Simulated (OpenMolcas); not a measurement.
# Fe³⁺ among point charges: CASSCF and CASPT2 levels and susceptibility

Aim: the splitting of the states of Fe³⁺ in the field of 8 point charges, its lowest levels with spin-orbit coupling and its magnetic susceptibility.

Program: OpenMolcas 26.06. Level of theory: state-averaged CASSCF and CASPT2, spin-orbit coupling by RASSI with atomic mean-field integrals. These are calculated values, not measurements, unless marked.

## (1) What is computed

| Quantity | Value |
| --- | --- |
| Species | Fe³⁺ (iron, Z = 26, 23 electrons) |
| Basis | ANO-RCC-VDZP [5s4p2d1f], 34 functions |
| Scalar Hamiltonian | DKH2, point nucleus |
| Inactive shells | 1s 2s 2p 3s 3p |
| Active space | 5 electrons in 5 orbitals (3d) |
| Some configurations of this space | 3d⁵ |
| Orbitals | optimised for each spin and parity, averaged over all roots |

Outer shells as boxes (Hund's rule):

3d5
```
3d [↑ ][↑ ][↑ ][↑ ][↑ ]
```

The ion sits among 8 point charges of -1.6 e arranged as a cube (Oh), 2.03 Å from the ion.

Each step is its own input file, run in one work folder so that later steps find the files of earlier ones. Labels, J, g values, rates, χT and fits are worked out afterwards by a script from the matrices that RASSI stores. The input lists half of the charges; inversion (Group=XYZ) makes the rest.

## (2) Basis and integrals

File a.inp:

```
&GATEWAY
Coord
1

Fe 0.0 0.0 0.0
Basis=ANO-RCC-VDZP
Group=XYZ
NoMove
AngMom=0.0 0.0 0.0
AMFI
XField
4 Angstrom 0
1.172021 1.172021 1.172021 -1.600000
1.172021 1.172021 -1.172021 -1.600000
1.172021 -1.172021 1.172021 -1.600000
1.172021 -1.172021 -1.172021 -1.600000
&SEWARD
```

Run with:

```bash
OMP_NUM_THREADS=1 MOLCAS_MEM=1689 MOLCAS_PROJECT=a pymolcas a.inp > a.log
```

Log:

```text
Basis set label: FE.ANO-RCC...5S4P2D1F.

      Electronic valence basis set:
      ------------------
      Associated Effective Charge  26.000000 au
      Associated Actual Charge     26.000000 au
      Nuclear Model: Point charge

      Shell  nPrim  nBasis  Cartesian Spherical Contaminant
         s      21       5        X
         p      15       4        X
         d      10       2                 X
         f       6       1                 X
                  Relativistic Douglas-Kroll-Hess integrals:
                    - DKH order of Hamiltonian: 2
                    - DKH order of Properties : 0
                  Atomic mean-field integrals
```

## (3) CASSCF: sextets of even parity, 1 root

File a.inp:

```
&RASSCF
FileOrb=start.orb
Symmetry=1
Spin=6
nActEl=5 0 0
Inactive=3 6
Ras2=5 0
CIRoot=1 1 1
SDav=1
CIMx=300
Iter=120 100
PrWF=0.3
OrbListing=Nothing
MaxOrb=0
>>> COPY $Project.JobIph JOB001
```

start.orb holds the contracted functions of the basis, ordered by shell, or the orbitals of the step before.

Log, cut to the lines that bear on the results:

```text
[...]
      Number of active orbitals                  5
[...]
      Spin quantum number                      2.5
[...]
      Active orbitals                            5   0
[...]
      Number of CSFs                             1
      Number of root(s) required                 1
[...]
      Convergence after  8 iterations
[...]
      Natural orbitals and occupation numbers for root  1
      sym 1:   1.000000   1.000000   1.000000   1.000000   1.000000
::    RASSCF root number  1 Total energy:  -1279.48933816
```

## (4) CASSCF: quartets of even parity, 24 roots

File a.inp:

```
&RASSCF
FileOrb=start.orb
Symmetry=1
Spin=4
nActEl=5 0 0
Inactive=3 6
Ras2=5 0
CIRoot=24 24 1
SDav=24
CIMx=300
Iter=120 100
PrWF=0.3
OrbListing=Nothing
MaxOrb=0
>>> COPY $Project.JobIph JOB002
```

Log, cut to the lines that bear on the results:

```text
[...]
      Number of active orbitals                  5
[...]
      Spin quantum number                      1.5
[...]
      Active orbitals                            5   0
[...]
      Number of CSFs                            24
      Number of root(s) required                24
[...]
      Convergence after  7 iterations
[...]
      Natural orbitals and occupation numbers for root  1
      sym 1:   0.558080   0.874939   1.127277   0.984662   1.455041
      Natural orbitals and occupation numbers for root  2
      sym 1:   0.907058   1.096579   1.485498   0.519540   0.991325
      Natural orbitals and occupation numbers for root  3
      sym 1:   0.618099   0.801859   1.386666   1.196155   0.997220
::    RASSCF root number  1 Total energy:  -1279.32286190
::    RASSCF root number  2 Total energy:  -1279.32286190
::    RASSCF root number  3 Total energy:  -1279.32286190
[...]
::    RASSCF root number 21 Total energy:  -1279.20382032
::    RASSCF root number 22 Total energy:  -1279.20307361
::    RASSCF root number 23 Total energy:  -1279.20307361
::    RASSCF root number 24 Total energy:  -1279.20307361
```

## (5) Reference wave functions, doublets of even parity, 75 roots

File a.inp:

```
&RASSCF
FileOrb=start.orb
Symmetry=1
Spin=2
nActEl=5 0 0
Inactive=3 6
Ras2=5 0
CIRoot=75 75 1
SDav=75
CIMx=300
Iter=120 100
PrWF=0.3
OrbListing=Nothing
MaxOrb=0
>>> COPY $Project.JobIph JOB003
```

Log, cut to the lines that bear on the results:

```text
[...]
      Number of active orbitals                  5
[...]
      Spin quantum number                      0.5
[...]
      Active orbitals                            5   0
[...]
      Number of CSFs                            75
      Number of root(s) required                75
[...]
      Convergence after  7 iterations
[...]
      Natural orbitals and occupation numbers for root  1
      sym 1:   0.622965   0.629711   1.365594   0.980104   1.401626
      Natural orbitals and occupation numbers for root  2
      sym 1:   0.988647   0.623222   1.396383   0.615554   1.376194
      Natural orbitals and occupation numbers for root  3
      sym 1:   0.623395   0.637033   1.364199   0.974754   1.400619
::    RASSCF root number  1 Total energy:  -1279.25136921
::    RASSCF root number  2 Total energy:  -1279.25136921
::    RASSCF root number  3 Total energy:  -1279.25136921
[...]
::    RASSCF root number 27 Total energy:  -1279.19315352
::    RASSCF root number 28 Total energy:  -1279.19315352
::    RASSCF root number 29 Total energy:  -1279.19172684
::    RASSCF root number 30 Total energy:  -1279.19172684
```

## (6) State interaction with spin-orbit coupling

File a.inp:

```
&RASSI
NrOfJobIphs=3 1 24 75
1
1 2 3 4 5 6 7 8 9 10 11 12 13 14 15 16 17 18 19 20 21 22 23 24
1 2 3 4 5 6 7 8 9 10 11 12 13 14 15 16 17 18 19 20 21 22 23 24 25 26 27
28 29 30 31 32 33 34 35 36 37 38 39 40 41 42 43 44 45 46 47 48 49 50 51
52 53 54 55 56 57 58 59 60 61 62 63 64 65 66 67 68 69 70 71 72 73 74 75
IphNames
JOB001
JOB002
JOB003
EJob
SpinOrbit
DIPRint=1.0
SOCoupling=1000.0
Subsets=2
Property=9
'ANGMOM' 1 'ANGMOM' 2 'ANGMOM' 3 'MLTPL  1' 1 'MLTPL  1' 2 'MLTPL  1' 3
'AMFI' 1 'AMFI' 2 'AMFI' 3
SOProperty=3
'ANGMOM' 1 'ANGMOM' 2 'ANGMOM' 3
```

Log, cut to the lines that bear on the results:

```text
SPIN-FREE ENERGIES:
  (Shifted by EMIN (a.u.) =      -1279.4893381649)
 SF State       Relative EMIN(au)   Rel lowest level(eV)    D:o, cm**(-1)      L_eff
     1             0.0000000000        0.0000000000              0.0000         0.0
     2             0.1664762653        4.5300499550          36537.3170         3.8
     3             0.1664762653        4.5300499550          36537.3170         3.8
     4             0.1664762653        4.5300499550          36537.3170         3.8
     5             0.1695895896        4.6147678270          37220.6127         4.0
     6             0.1699415588        4.6243453945          37297.8610         4.0
     7             0.1699415588        4.6243453945          37297.8610         4.0
     8             0.1699940339        4.6257733166          37309.3779         4.0
     9             0.1699940339        4.6257733166          37309.3779         4.0
    10             0.1699940339        4.6257733166          37309.3779         4.0
[...]
Eigenvalues of complex Hamiltonian:
   -----------------------------------
  (Shifted by EMIN (a.u.) =      -1279.4893381649)
 SO State       Relative EMIN(au)   Rel lowest level(eV)    D:o, cm**(-1)     J-value
     1            -0.0001312432        0.0000000000              0.0000         2.1
     2            -0.0001312432        0.0000000000              0.0000         2.0
     3            -0.0001312432        0.0000000000              0.0000         1.6
     4            -0.0001312432        0.0000000000              0.0000         2.2
     5            -0.0001312423        0.0000000231              0.0002         2.0
     6            -0.0001312423        0.0000000231              0.0002         2.0
     7             0.1661994924        4.5260898888          36505.3769         3.1
     8             0.1661994924        4.5260898888          36505.3769         3.1
     9             0.1662138068        4.5264794056          36508.5185         3.3
    10             0.1662138068        4.5264794056          36508.5185         3.2
    11             0.1662138068        4.5264794056          36508.5185         3.5
[...]
```

Time for these steps: 24 s (1 thread, shared host).

Spin-free states, with their symmetry labels:

| state | degeneracy | E (cm-1) | free-ion L (%) |
| --- | --- | --- | --- |
| 6A1 | 1 | 0 | S (100) |
| 4T1 | 3 | 36537 | G (90) |
| 4A1 | 1 | 37221 | G (100) |
| 4E | 2 | 37298 | G (100) |
| 4T2 | 3 | 37309 | G (100) |
| 4T1 | 3 | 43788 | P (90) |
| 4E | 2 | 46261 | D (100) |
| 4T2 | 3 | 46263 | D (99) |
| 2T2 | 3 | 52228 | I (92) |
| 2T1 | 3 | 52600 | I (96) |
| 2A2 | 1 | 52679 | I (95) |
| 2T2 | 3 | 52967 | I (97) |
| 2A1 | 1 | 52989 | I (100) |
| 2E | 2 | 53112 | I (99) |
| 2T2 | 3 | 58574 | D (65) |
| 2E | 2 | 60028 | D (93) |
| 2T1 | 3 | 61223 | F (95) |
| 4A2 | 1 | 61810 | F (100) |
| 2A2 | 1 | 61892 | F (95) |
| 2T2 | 3 | 62372 | F (60) |
| 4T2 | 3 | 62664 | F (98) |
| 4T1 | 3 | 62828 | F (100) |
| 2T1 | 3 | 65005 | H (92) |
| 2E | 2 | 65318 | H (75) |

With spin-orbit coupling:

| E (cm-1) | Degeneracy | Label | 2S+1 | g |
| --- | --- | --- | --- | --- |
| 0.0 | 6 |  | 6 |  |
| 36505 | 2 | Γ6 | 4 | 2.90 2.90 2.90 |
| 36509 | 4 | Γ8 | 4 |  |
| 36547 | 2 | Γ7 | 4 | 2.41 2.41 2.41 |
| 36556 | 4 | Γ8 | 4 |  |
| 37218 | 4 | Γ8 | 4 |  |
| 37263 | 2 | Γ6 | 4 | 1.43 1.43 1.43 |
| 37274 | 4 | Γ8 | 4 |  |
| 37287 | 2 | Γ7 | 4 | 2.65 2.65 2.65 |
| 37294 | 4 | Γ8 | 4 |  |
| 37319 | 2 | Γ6 | 4 | 4.15 4.15 4.15 |
| 37343 | 4 | Γ8 | 4 |  |
| 37346 | 2 | Γ7 | 4 | 2.36 2.36 2.36 |
| 43572 | 2 | Γ7 | 4 | 2.59 2.59 2.59 |
| 43575 | 4 | Γ8 | 4 |  |
| 43648 | 4 | Γ8 | 4 |  |
| 43750 | 2 | Γ6 | 4 | 2.64 2.64 2.64 |
| 46129 | 2 | Γ7 | 4 | 4.36 4.36 4.36 |
| 46248 | 4 | Γ8 | 4 |  |
| 46284 | 2 | Γ6 | 4 | 1.88 1.88 1.88 |
| 46386 | 2 | Γ6 | 4 | 1.41 1.41 1.41 |
| 46386 | 4 | Γ8 | 4 |  |
| 46428 | 2 | Γ7 | 4 | 2.41 2.41 2.41 |
| 46512 | 4 | Γ8 | 4 |  |

The table of states holds 24 of 43 computed; the rest, higher up, is left out. Principal g values are given for doublets only; a zero marks a field direction without first-order Zeeman splitting.

Powder χT (cm³ K/mol): 4.39 at 2 K, 4.39 at 5 K, 4.39 at 10 K, 4.39 at 20 K, 4.39 at 50 K, 4.39 at 100 K, 4.39 at 150 K, 4.39 at 200 K, 4.39 at 250 K, 4.39 at 300 K.

A ligand-field fit to the states below 45000 cm-1 gives 10Dq = -2472 cm-1, B = 1320 cm-1 and C = 4828 cm-1 (C/B = 3.66), with a deviation of 29 cm-1.

Orbitals of the lowest block (energies include the constant potential of the surroundings):

| shell | space | energy (hartree) | mean occupation | ⟨r²⟩ (bohr²) |
| --- | --- | --- | --- | --- |
| 1s | inactive | -261.6786 | 2.000 | 0.00455 |
| 2s | inactive | -30.4643 | 2.000 | 0.0831 |
| 2p | inactive | -25.5327 | 6.000 | 0.0677 |
| 3s | inactive | -2.2661 | 2.000 | 0.752 |
| 3p | inactive | -0.7664 | 6.000 | 0.849 |
| 3d | RAS2 |  | 5.000 | 1.19 |

(Part 1 of 2 ends here.)

Cost: of two timed runs behind this, the shorter needed 6.7 s of wall time and the longer 24 s, on one thread (processor not recorded).
